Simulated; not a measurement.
# Al2O3: scans of the energy surface, part 3 of 4

Aim: for Al2O3, disturb the structure and relax it again and break the symmetry and see whether a relaxation comes back.

DFT LDA, scalar-relativistic, plane waves, PAW.

**9. Single point of the disturbed structure**

Input file input.yaml:

```yaml
crystal:
  lattice:
    - [1.3199567671, -4.3945328002, 0.0]
    - [1.3199567671, 4.3945328002, 0.0]
    - [0.0, 0.0, 6.850440153]
  atoms:
    - { symbol: Al, position: [-0.015648875, 0.0113869485, 0.5023199692] }
    - { symbol: Al, position: [0.2319106027, 0.7638274708, 0.7523199692] }
    - { symbol: Al, position: [0.7367916473, 0.2589464262, 0.2523199692] }
    - { symbol: Al, position: [-0.015648875, 0.0113869485, 0.0023199692] }
    - { symbol: O, position: [0.7769551047, 0.2614022338, 0.9026417081] }
    - { symbol: O, position: [0.880173931, 0.1155641425, 0.7523199692] }
    - { symbol: O, position: [0.3482358952, 0.6475021783, 0.0787985386] }
    - { symbol: O, position: [0.3482358952, 0.6475021783, 0.4258413998] }
    - { symbol: O, position: [0.088528319, 0.9072097545, 0.2523199692] }
    - { symbol: O, position: [0.6204663548, 0.3752717187, 0.5787985386] }
basis:
  ecutwfc: 420
kpoints:
  mp_grid: { grid: [8, 8, 4] }
hamiltonian:
  xc: lda
scf:
  occupations: { method: gaussian, width: 0.05 }
output:
  forces: true
  stress: true
  eigenvalues: true
```

On the command line:

```
dft run input.yaml --threads 2 --pin off --max-ram 5120MiB --backend cpu --events-out ev --progress --plain --runs-dir out
```

What it wrote, cut to the lines that bear on the results:

```text
Warning: RAYON_NUM_THREADS=2 ignored (pool sized by the plan → 2); use --threads N
[...]
Pseudopotentials: kind: paw
Pseudopotential: Al, paw, valence charge 3, recommended cutoff 420 eV (normal), Al.paw
Pseudopotential: O, paw, valence charge 6, recommended cutoff 420 eV (normal), O.paw
Functional definition: SPW92
[...]
Crystal: 10 atoms, lattice volume = 79.473 Å³
Basis set: ecut = 420 eV, 1581 PW (Γ)
[...]
  atom   5  O     -1.78092336    15.19874339     4.91759542
  atom   6  O     -0.54430516   -11.18663951    -7.95741228
  atom   7  O      0.81104971    -4.48287066     5.02777906
  atom   8  O     -0.01075498    -0.05054570     0.50011984
[...]
--- Stress (GPa, compression-positive) ---
       33.957115       0.667337       0.101288
        0.667337      35.970249       7.113408
        0.101289       7.113408      38.237938
  P = ⅓ Tr σ = 36.0551 GPa (360.551 kbar)
--- Band table (eV; the first three rows and the last of 132) ---
[...]
```

It took 18 s on 2 threads of Intel Xeon Platinum 8259CL at 2.50GHz (Skylake/Cascade Lake), shared host; peak memory 0.56 GiB.

**10. Changed: xc_grid 4, mp_grid.grid [3, 3, 1]**

input.yaml: that of step 9 with these lines changed.

```diff
@@ -18,4 +18,5 @@
   ecutwfc: 420
+  xc_grid: 4
 kpoints:
-  mp_grid: { grid: [8, 8, 4] }
+  mp_grid: { grid: [3, 3, 1] }
 hamiltonian:
@@ -26,3 +27,3 @@
   forces: true
+  eigenvalues: true
   stress: true
-  eigenvalues: true
```

On the command line:

```
dft run input.yaml --threads 2 --pin off --max-ram 5120MiB --backend cpu --events-out ev --progress --plain --runs-dir out
```

What it wrote, cut to the lines that bear on the results:

```text
Warning: RAYON_NUM_THREADS=2 ignored (pool sized by the plan → 2); use --threads N
[...]
Pseudopotentials: kind: paw
Pseudopotential: Al, paw, valence charge 3, recommended cutoff 420 eV (normal), Al.paw
Pseudopotential: O, paw, valence charge 6, recommended cutoff 420 eV (normal), O.paw
Functional definition: SPW92
[...]
Crystal: 10 atoms, lattice volume = 79.473 Å³
[...]
  atom   5  O     -1.77844178    14.88703115     4.55699594
  atom   6  O     -0.55082535   -11.04395151    -7.75293633
  atom   7  O      0.81123550    -4.43574445     5.04360826
  atom   8  O     -0.00653004    -0.16270860     0.55764642
[...]
--- Stress (GPa, compression-positive) ---
       35.373406       0.612262       0.027627
        0.612262      34.941164       6.713725
        0.027627       6.713726      37.691611
  P = ⅓ Tr σ = 36.0021 GPa (360.021 kbar)
--- Band table (eV; the first three rows and the last of 5) ---
[...]
```

Run time: 1.4 s. Hardware: 2 threads of Intel Xeon Platinum 8259CL at 2.50GHz (Skylake/Cascade Lake), shared host; peak memory 0.39 GiB.

| run | ending | energy change | pressure (GPa) | gap (eV) | force (eV/Å) | cycles | time |
| --- | --- | --- | --- | --- | --- | --- | --- |
| step 9 | converged | 0 | 36.1 | 0.85 | 16.07 | 7 | 18 s |
| variant | converged | +15.6 meV/atom | 36.0 | 1.38 | 15.67 | 8 | 1.4 s |

Changing the numerical grids and k-point mesh moves the energy by +15.6 meV/atom, and the gap on the mesh goes from 0.85 to 1.38 eV and the largest force goes from 16.07 to 15.67 eV/Å. Of the settings changed, the mesh is the one that moves energies this far. A gap read on a mesh depends on which points the mesh holds, and a coarse mesh shifts the density too. Cost: 8 SCF cycles against 7, 1.4 s against 18 s. These settings are too coarse to quote as the system's properties.

**11. Relaxation of the disturbed structure**

input.yaml: that of step 9 with these lines changed.

```diff
@@ -28 +28,10 @@
   eigenvalues: true
+  write_density: true
+  write_potential: true
+  elf: true
+  volumetric_format: npy
+relax:
+  adjacent_minimum: "off"
+  f_tol: 0.01
+  max_steps: 80
+  cell: { stress_tol: 0.1 }
```

On the command line:

```
dft run input.yaml --threads 2 --pin off --max-ram 5120MiB --backend cpu --events-out ev --progress --plain --runs-dir out
```

What it wrote:

```text
Warning: RAYON_NUM_THREADS=2 ignored (pool sized by the plan → 2); use --threads N
Engine: dft, x86_64-unknown-linux-gnu
Pseudopotentials: kind: paw
Pseudopotential: Al, paw, valence charge 3, recommended cutoff 420 eV (normal), Al.paw
Pseudopotential: O, paw, valence charge 6, recommended cutoff 420 eV (normal), O.paw
Functional definition: SPW92
  exchange = slater_x
  correlation = pw_c
Crystal: 10 atoms, lattice volume = 79.473 Å³
Basis set: ecut = 420 eV, 1581 PW (Γ)
Bands: 34, of which v1, the nominal top of the filled ones, is band 24 counted from 1 (23 counted from 0)
Symmetry: 1 space group operations
Space group: P1 (ITA 1), of the structure as read, at distance tolerance 4.3e-5 Å
k-points: 132 of 256 (time reversal used)
Non-local potential: Al, projectors of the file, l = 0: 2, l = 1: 2, l = 2: 1
Non-local potential: O, projectors of the file, l = 0: 2, l = 1: 2, l = 2: 1
PAW form: soft (Blöchl's): semilocal exchange-correlation on the pseudo side does not see the compensation charge
PAW frozen core: Al, regenerated for the run's functional, and the local potential with it (the file was generated under x = pbe(κ = 0.804, μ = 0.2195149727645171), c = pbe(β = 0.06672455060314922))
PAW frozen core: O, regenerated for the run's functional, and the local potential with it (the file was generated under x = pbe(κ = 0.804, μ = 0.2195149727645171), c = pbe(β = 0.06672455060314922))
PAW one-centre angular grid: Al, 110 points (default); XC on 64 Gauss nodes
PAW one-centre angular grid: O, 110 points (default); XC on 64 Gauss nodes
Initial density: superposition of atomic densities (neutral atoms: chi_scale 0, normalization atom), corrected by the library's trained network
Initial wavefunctions: pseudopotential atomic-orbital guess
Functional: x = slater, c = lda
SCF iter   1: F=—  HF=-5386.114215 eV  |F-HF|=—  |Δ(HF+E_count)|=         —  Δρ=2.72e-2  dr2=6.34e-1  ethr=1.77e-3  ⟨swp⟩=7.0  Hψ=23451  notcnv=0  defer=187
preconditioner: auto → Resta (q_TF=auto, 2.508 Å⁻¹)  ε∞=4.1  [insulator: Δε(μ)=0.868 eV  Ē_g=16.280 eV  σ=0.050 eV  W_gap=1.00  n_scr=18 (ndim 8)  ℏωp=28.9 eV  f_vac=0.000  D(μ)=0.00/eV (n_scr^D=0)  ε∞_Penn≈4.1]
SCF iter   2: F=—  HF=-5385.988997 eV  |F-HF|=—  |Δ(HF+E_count)|=   1.25e-1  Δρ=9.36e-3  dr2=6.53e-2  ethr=1.32e-3  ⟨swp⟩=2.0  Hψ=6401  notcnv=0  defer=461
SCF iter   3: F=—  HF=-5385.973765 eV  |F-HF|=—  |Δ(HF+E_count)|=   1.52e-2  Δρ=2.88e-3  dr2=7.03e-3  ethr=1.36e-4  ⟨swp⟩=3.0  Hψ=7593  notcnv=0  defer=461
SCF iter   4: F=—  HF=-5385.971468 eV  |F-HF|=—  |Δ(HF+E_count)|=   2.30e-3  Δρ=6.14e-4  dr2=4.29e-4  ethr=1.46e-5  ⟨swp⟩=3.0  Hψ=6783  notcnv=0  defer=461
SCF iter   5: F=—  HF=-5385.971332 eV  |F-HF|=—  |Δ(HF+E_count)|=   1.36e-4  Δρ=1.81e-4  dr2=3.72e-5  ethr=8.93e-7  ⟨swp⟩=2.6  Hψ=6677  notcnv=0  defer=461
SCF iter   6: F=—  HF=-5385.971321 eV  |F-HF|=—  |Δ(HF+E_count)|=   1.19e-5  Δρ=5.21e-5  dr2=1.63e-6  ethr=7.74e-8  ⟨swp⟩=3.0  Hψ=7241  notcnv=0  defer=461
SCF iter   7: F=-5385.971320 eV  HF=-5385.971320 eV  |F-HF|=6.57e-8  |Δ(HF+E_count)|=   5.31e-7  Δρ=9.85e-6  dr2=9.58e-8  ethr=2.08e-10  ⟨swp⟩=14.4  Hψ=35158  notcnv=0
SCF 1 converged in 7 iterations: F = -5385.971320 eV  dr2 = 9.58e-8
relax step   1: F+E_penalty+E_count = -5385.97132000 eV  Δ(F+E_penalty+E_count) = +0.000e0 eV  max|allowed force component| = 1.520e1 eV/Å  Δτ_max = 0.0000 Å  P = +36.055 GPa  Ω = 79.473 Å³  (7 SCF iters, dr2 threshold 1.00e-7 eV, accepted)
[... from here on, the SCF cycles and remarks between the steps are left out ...]
relax step   2: F+E_penalty+E_count = -5390.54976853 eV  Δ(F+E_penalty+E_count) = -4.578e0 eV  max|allowed force component| = 1.180e1 eV/Å  Δτ_max = 0.1965 Å  P = +13.558 GPa  Ω = 82.244 Å³  energy of the carried Pulay correction = -2.119e-2 eV  (7 SCF iters, dr2 threshold 1.00e-6 eV, accepted)
relax step   3: F+E_penalty+E_count = -5393.48177317 eV  Δ(F+E_penalty+E_count) = -2.932e0 eV  max|allowed force component| = 7.629e0 eV/Å  Δτ_max = 0.1949 Å  P = +0.478 GPa  Ω = 83.080 Å³  energy of the carried Pulay correction = -2.744e-2 eV  (6 SCF iters, dr2 threshold 1.00e-6 eV, accepted)
relax step   4: F+E_penalty+E_count = -5395.11639353 eV  Δ(F+E_penalty+E_count) = -1.635e0 eV  max|allowed force component| = 5.109e0 eV/Å  Δτ_max = 0.1949 Å  P = -4.044 GPa  Ω = 82.401 Å³  energy of the carried Pulay correction = -2.237e-2 eV  (6 SCF iters, dr2 threshold 1.00e-6 eV, accepted)
relax step   5: F+E_penalty+E_count = -5396.34005787 eV  Δ(F+E_penalty+E_count) = -1.224e0 eV  max|allowed force component| = 3.790e0 eV/Å  Δτ_max = 0.2000 Å  P = -4.627 GPa  Ω = 81.059 Å³  energy of the carried Pulay correction = -1.222e-2 eV  (7 SCF iters, dr2 threshold 1.00e-6 eV, accepted)
relax step   6: F+E_penalty+E_count = -5397.09168413 eV  Δ(F+E_penalty+E_count) = -7.516e-1 eV  max|allowed force component| = 1.495e0 eV/Å  Δτ_max = 0.2000 Å  P = -1.358 GPa  Ω = 79.711 Å³  energy of the carried Pulay correction = -1.845e-3 eV  (7 SCF iters, dr2 threshold 1.00e-6 eV, accepted)
relax step   7: F+E_penalty+E_count = -5397.18848424 eV  Δ(F+E_penalty+E_count) = -9.680e-2 eV  max|allowed force component| = 8.621e-2 eV/Å  Δτ_max = 0.1149 Å  P = -0.147 GPa  Ω = 79.518 Å³  energy of the carried Pulay correction = -3.471e-4 eV  (6 SCF iters, dr2 threshold 1.00e-6 eV, accepted)
relax step   8: F+E_penalty+E_count = -5397.19309927 eV  Δ(F+E_penalty+E_count) = -4.615e-3 eV  max|allowed force component| = 2.909e-2 eV/Å  Δτ_max = 0.0195 Å  P = +0.030 GPa  Ω = 79.517 Å³  energy of the carried Pulay correction = -3.431e-4 eV  (5 SCF iters, dr2 threshold 4.90e-7 eV, accepted)
relax step   9: F+E_penalty+E_count = -5397.23343674 eV  Δ(F+E_penalty+E_count) = -4.034e-2 eV  max|allowed force component| = 3.266e-1 eV/Å  Δτ_max = 0.0934 Å  P = +0.654 GPa  Ω = 79.977 Å³  energy of the carried Pulay correction = -3.908e-3 eV  (7 SCF iters, dr2 threshold 1.00e-6 eV, accepted)
relax step  10: F+E_penalty+E_count = -5397.08803896 eV  Δ(F+E_penalty+E_count) = +1.454e-1 eV  max|allowed force component| = 9.427e-1 eV/Å  Δτ_max = 0.1238 Å  P = +4.276 GPa  Ω = 80.493 Å³  energy of the carried Pulay correction = -7.886e-3 eV  (7 SCF iters, dr2 threshold 1.00e-6 eV, rejected (line search))
relax step  11: F+E_penalty+E_count = -5397.30571972 eV  Δ(F+E_penalty+E_count) = -7.228e-2 eV  max|allowed force component| = 3.105e-1 eV/Å  Δτ_max = 0.0998 Å  P = +1.045 GPa  Ω = 80.867 Å³  energy of the carried Pulay correction = -1.075e-2 eV  (9 SCF iters, accepted)
relax step  12: F+E_penalty+E_count = -5397.37773463 eV  Δ(F+E_penalty+E_count) = -7.201e-2 eV  max|allowed force component| = 5.223e-1 eV/Å  Δτ_max = 0.1000 Å  P = +0.463 GPa  Ω = 81.540 Å³  energy of the carried Pulay correction = -1.588e-2 eV  (6 SCF iters, dr2 threshold 1.00e-6 eV, accepted)
relax step  13: F+E_penalty+E_count = -5397.59369919 eV  Δ(F+E_penalty+E_count) = -2.160e-1 eV  max|allowed force component| = 2.430e-1 eV/Å  Δτ_max = 0.1500 Å  P = -0.459 GPa  Ω = 81.122 Å³  energy of the carried Pulay correction = -1.270e-2 eV  (6 SCF iters, dr2 threshold 1.00e-6 eV, accepted)
relax step  14: F+E_penalty+E_count = -5397.61243624 eV  Δ(F+E_penalty+E_count) = -1.874e-2 eV  max|allowed force component| = 1.732e-2 eV/Å  Δτ_max = 0.0268 Å  P = -0.001 GPa  Ω = 80.763 Å³  energy of the carried Pulay correction = -9.955e-3 eV  (6 SCF iters, dr2 threshold 1.00e-6 eV, accepted)
relax step  15: F+E_penalty+E_count = -5397.61250662 eV  Δ(F+E_penalty+E_count) = -7.038e-5 eV  max|allowed force component| = 1.056e-3 eV/Å  Δτ_max = 0.0016 Å  P = +0.002 GPa  Ω = 80.763 Å³  energy of the carried Pulay correction = -9.953e-3 eV  (4 SCF iters, dr2 threshold 6.25e-8 eV, accepted)
relax step  16: F+E_penalty+E_count = -5397.70458396 eV  Δ(F+E_penalty+E_count) = -9.208e-2 eV  max|allowed force component| = 7.438e-3 eV/Å  Δτ_max = 0.0000 Å  P = +1.425 GPa  Ω = 80.763 Å³  stress off target by 3.62e0 GPa  SCF on the basis re-selected at this cell (its energy is not comparable with the rows above)  (6 SCF iters)
relax step  17: F+E_penalty+E_count = -5397.71254452 eV  Δ(F+E_penalty+E_count) = -7.961e-3 eV  max|allowed force component| = 8.567e-3 eV/Å  Δτ_max = 0.0163 Å  P = +0.000 GPa  Ω = 81.228 Å³  energy of the carried Pulay correction = -3.683e-3 eV  (6 SCF iters, dr2 threshold 1.00e-6 eV, accepted)
relax step  18: F+E_penalty+E_count = -5397.71722215 eV  Δ(F+E_penalty+E_count) = -4.678e-3 eV  max|allowed force component| = 8.578e-3 eV/Å  Δτ_max = 0.0000 Å  P = +0.028 GPa  Ω = 81.228 Å³  stress off target by 2.14e-1 GPa  SCF on the basis re-selected at this cell (its energy is not comparable with the rows above)  (5 SCF iters)
relax step  19: F+E_penalty+E_count = -5397.71723806 eV  Δ(F+E_penalty+E_count) = -1.591e-5 eV  max|allowed force component| = 1.312e-3 eV/Å  Δτ_max = 0.0020 Å  P = +0.002 GPa  Ω = 81.243 Å³  energy of the carried Pulay correction = -1.090e-4 eV  (4 SCF iters, dr2 threshold 1.15e-7 eV, accepted)
relax step  20: F+E_penalty+E_count = -5397.71737069 eV  Δ(F+E_penalty+E_count) = -1.326e-4 eV  max|allowed force component| = 1.305e-3 eV/Å  Δτ_max = 0.0000 Å  P = +0.002 GPa  Ω = 81.243 Å³  stress off target by 2.16e-2 GPa  SCF on the basis re-selected at this cell (its energy is not comparable with the rows above)  (4 SCF iters)
basis re-selected at this cell: Δ(F+E_penalty+E_count) = -1.326e-4 eV, ΔP = +0.000 GPa vs the last step (what re-selecting the basis moved, of the pressure what is left beyond the Pulay correction that the steps carried, after the strain that the cell walked since its last selection, with what the two solves' SCF thresholds leave and, on support functions, any second-order correction that the steps lacked; it is no measure of the basis error at this ecutwfc). This SCF's stress stands 2.16e-2 GPa from its target on what of the cell is left free (relax.cell.stress_tol is 1.00e-1 GPa) and its largest allowed force component is 1.30e-3 eV/Å (relax.f_tol is 1.00e-2 eV/Å): within both
SCF converged after 4 iterations
Free energy (F): -5397.717371 eV
Harris-Foulkes:  -5397.717371 eV  (|F-HF|=3.98e-10)
Internal energy: -5397.717371 eV  (E = F + TS)
E sigma→0 (E₀):  -5397.717371 eV
Fermi energy:    11.573687 eV
--- Per-component energies (eV) ---
  E_band       = 88.685874
  E_kinetic    = 1179.801677
  E_local      = -1885.507236  (includes V_loc(G=0)·N_el)
  E_nonlocal   = 338.851939
  E_hartree    = 695.424092
  E_xc         = -605.270970
  E_vxc        = -693.593605  (∫ρ·V_xc dr)
  E_paw        = -2660.308331  (= ΣΔE_a)
  E_vpaw       = -241.730602  (= ΣTr[D̂ρ^β])
  E_aug_tail   = 0.015476  (compensation charges beyond the density's cutoff)
  E_ewald      = -2461.528413
  E_core_change = 0.804395  (= ΣΔE_core)
  E_smearing   = -0.000000  (= −TS)
  E_closure    = 0.000000  (closes the sum)
  Σ components = -5397.717371   (vs F -5397.717371, Δ=0.00e0)
--- Forces (eV/Å), atoms counted from 1 ---
  atom   1  Al     0.00015984    -0.00047723     0.00013686
  atom   2  Al     0.00024809    -0.00038493    -0.00009364
  atom   3  Al     0.00014292     0.00037336    -0.00007638
  atom   4  Al     0.00011969     0.00048236    -0.00001306
  atom   5  O      0.00005229     0.00016435    -0.00021117
  atom   6  O     -0.00015191     0.00006774     0.00130646
  atom   7  O     -0.00025771    -0.00014488    -0.00104428
  atom   8  O      0.00005040    -0.00006603    -0.00024614
  atom   9  O     -0.00014424    -0.00007697     0.00128926
  atom  10  O     -0.00022113     0.00006216    -0.00102993
  max |Σ_I F_I| component: 1.80e-5 eV/Å
--- Stress (GPa, compression-positive) ---
        0.004094      -0.000165       0.018700
       -0.000165       0.000670      -0.000129
        0.018700      -0.000129       0.001616
  P = ⅓ Tr σ = 0.0021 GPa (0.021 kbar)
--- Band table (eV; the first three rows and the last of 132) ---
  k-point 0: bands = ["-11.0925", "-9.6747", "-8.9747", "-8.6959", "-7.9949", "-7.7614", "1.0358", "2.5601", "3.2481", "3.2711", "4.1353", "4.4739", "4.6656", "6.2279", "6.5220", "6.6826", "6.7377", "7.0566", "7.1483", "7.7591", "7.9248", "7.9339", "8.3627", "9.1155", "14.0319", "16.4933", "17.1043", "18.1502", "18.4732", "19.5536", "20.2373", "20.6266", "21.2959", "21.4490"]
[... 3 lines left out ...]
--- Relaxed structure (17 steps of the walk, 16 accepted, 3 SCFs on fresh bases) ---
  F+E_penalty+E_count = -5397.71737069 eV   max|allowed force component| = 1.305e-3 eV/Å   (the final SCF, on the basis selected at the relaxed cell)
  cell:  # Å, volume = 81.2428 Å³
    - [1.347734641001849, -4.463978323432286, 0.13261400040808682]
    - [1.3477440466468273, 4.4639811485436915, 0.1326143215845089]
    - [0.6882538852703347, 2.5033376219410356e-7, 6.8196375467634605]
  atoms:
    - { symbol: Al, position: [-0.03949491682643726, -0.04948232336400735, 0.5040343198146787] }
    - { symbol: Al, position: [0.3144886227633208, 0.8044756102672683, 0.7959575247621882] }
    - { symbol: Al, position: [0.8044828782305211, 0.3144949993172266, 0.29595770008539085] }
    - { symbol: Al, position: [-0.04947921111230002, -0.03949261119024976, 0.004035518773239578] }
    - { symbol: O, position: [0.6723234864114087, 0.42228981515703334, 0.9000182792714179] }
    - { symbol: O, position: [0.9409778440551254, 0.15430072314621932, 0.7422715701615957] }
    - { symbol: O, position: [0.2467328001216209, 0.5333760465175639, 0.05771778754667188] }
    - { symbol: O, position: [0.4222909953693165, 0.672324911426943, 0.40001796423084895] }
    - { symbol: O, position: [0.1543026921029816, 0.9409802916922668, 0.24227185766559373] }
    - { symbol: O, position: [0.5333748087844427, 0.24673253712973714, 0.5577174779883751] }
```

Run time: 5.7 min. Hardware: 2 threads of Intel Xeon Platinum 8259CL at 2.50GHz (Skylake/Cascade Lake), shared host; peak memory 0.6 GiB.

Relaxation path:

| step | E - E(step 1) (eV/cell) | largest force component (eV/Å) | pressure (GPa) | volume (Å³) |
| --- | --- | --- | --- | --- |
| 1 | 0.0000 | 15.1987 | 36.06 | 79.47 |
| 2 | -4.5784 | 11.7965 | 13.56 | 82.24 |
| 3 | -7.5105 | 7.6291 | 0.48 | 83.08 |
| 4 | -9.1451 | 5.1088 | -4.04 | 82.40 |
| 5 | -10.3687 | 3.7902 | -4.63 | 81.06 |
| 6 | -11.1204 | 1.4952 | -1.36 | 79.71 |
| 7 | -11.2172 | 0.0862 | -0.15 | 79.52 |
| 8 | -11.2218 | 0.0291 | 0.03 | 79.52 |
| 9 | -11.2621 | 0.3266 | 0.65 | 79.98 |
| 10 | -11.1167 | 0.9427 | 4.28 | 80.49 |
| 11 | -11.3344 | 0.3105 | 1.05 | 80.87 |
| 12 | -11.4064 | 0.5223 | 0.46 | 81.54 |
| 13 | -11.6224 | 0.2430 | -0.46 | 81.12 |
| 14 | -11.6411 | 0.0173 | 0.00 | 80.76 |
| 15 | -11.6412 | 0.0011 | 0.00 | 80.76 |
| 16 | -11.7333 | 0.0074 | 1.43 | 80.76 |
| 17 | -11.7412 | 0.0086 | 0.00 | 81.23 |
| 18 | -11.7459 | 0.0086 | 0.03 | 81.23 |
| 19 | -11.7459 | 0.0013 | 0.00 | 81.24 |
| 20 | -11.7461 | 0.0013 | 0.00 | 81.24 |

Step 1 is the start. Steps 16, 18, 20 each repeat the geometry before them on a plane-wave basis chosen anew, so the energy can jump there without any move. Step 10 was tried and not accepted.

|  | before | after | change |
| --- | --- | --- | --- |
| a (Å) | 4.588 | 4.665 | +1.7 % |
| b (Å) | 4.588 | 4.665 | +1.7 % |
| c (Å) | 6.850 | 6.854 | +0.1 % |
| α (°) | 90.00 | 86.72 | -3.6 % |
| β (°) | 90.00 | 86.72 | -3.6 % |
| γ (°) | 146.56 | 146.25 | -0.2 % |
| volume (Å³/atom) | 7.95 | 8.12 | +2.2 % |
| shortest distance (Å) | 1.504 | 1.794 | +19.3 % |
| space group (0.01 Å) | P1 | Fdd2 | changed |

The maps below are laid out on this run's own conventional cell (a, b, c = 8.928, 13.439, 2.708 Å).

Density in a lattice plane of the grid's cell (edges 8.93 and 13.44 Å, at 0.207 of the third edge), which holds Al and O.

Ten even steps from '0' (0.05 e/Å³) to '9' (7.09 e/Å³):
```
0000000000000120
0471000000000000
0351001000000000
0000039300000000
0000001001530000
0000000001740000
0000000000000021
0000000000000011
0131000000100000
0000011000000000
0000012000000000
0000000004710000
0000000003510010
0000000000000393
0153000000000010
0174000000000000
0000002100000000
0000001100000000
0010000001310000
0000000000000110
```
Columns run along the first of these edges and rows up along the second, over one cell in 16 and 20 even steps from the bottom left corner. Atoms in the plane (fractional): Al at (0.00, 0.75), Al at (0.50, 0.25), Al at (0.24, 0.35), Al at (0.74, 0.85), O at (0.37, 0.80), O at (0.87, 0.30), O at (0.11, 0.88), O at (0.61, 0.38), O at (0.14, 0.22), O at (0.64, 0.72).

ELF in the same plane.

Ten even steps from ' ' (0.01) to '@' (0.84):
```
..++==....##%%##....    ==@@@@##
++@@##%%..          ..  ..**==  
++@@%%##..##@@%%    ..      ..  
..**--..--@@==@@--..--**....::..
    ..    %%@@##..%%%%@@++  ..  
    ..      ..  ..%%##@@++  ==**
--      ..##%%##  ..==++..##@@@@
..==%%##  ++##**  ::==--  ##@@%%
..@@@@@@::........##@@##......::
  %%%%==..%%@@%%  --==::..**##**
....    ==@@@@##..++==....##%%##
    ..  ..**==  ++@@##%%..      
    ..      ..  ++@@%%##..##@@%%
--..--**....::....**--..--@@==@@
..%%%%@@++  ..      ..    %%@@##
..%%##@@++  ==**    ..      ..  
  ..==++..##@@@@--      ..##%%##
  ::==--  ##@@%%..==%%##  ++##**
..##@@##......::..@@@@@@::......
  --==::..**##**  %%%%==..%%@@%%
```
Columns run along the first of these edges and rows up along the second, over one cell in 16 and 20 even steps from the bottom left corner. Atoms in the plane (fractional): Al at (0.00, 0.75), Al at (0.50, 0.25), Al at (0.24, 0.35), Al at (0.74, 0.85), O at (0.37, 0.80), O at (0.87, 0.30), O at (0.11, 0.88), O at (0.61, 0.38), O at (0.14, 0.22), O at (0.64, 0.72).

Both are smooth fields of the valence electrons: close to the nuclei they are not physical.

Maxima of ELF outside the ion cores: 0.87 on the O–Al line, 0.7 Å from O; 0.84 in the shell around O, 0.6 Å from O.

(Continued in part 4 of 4.)
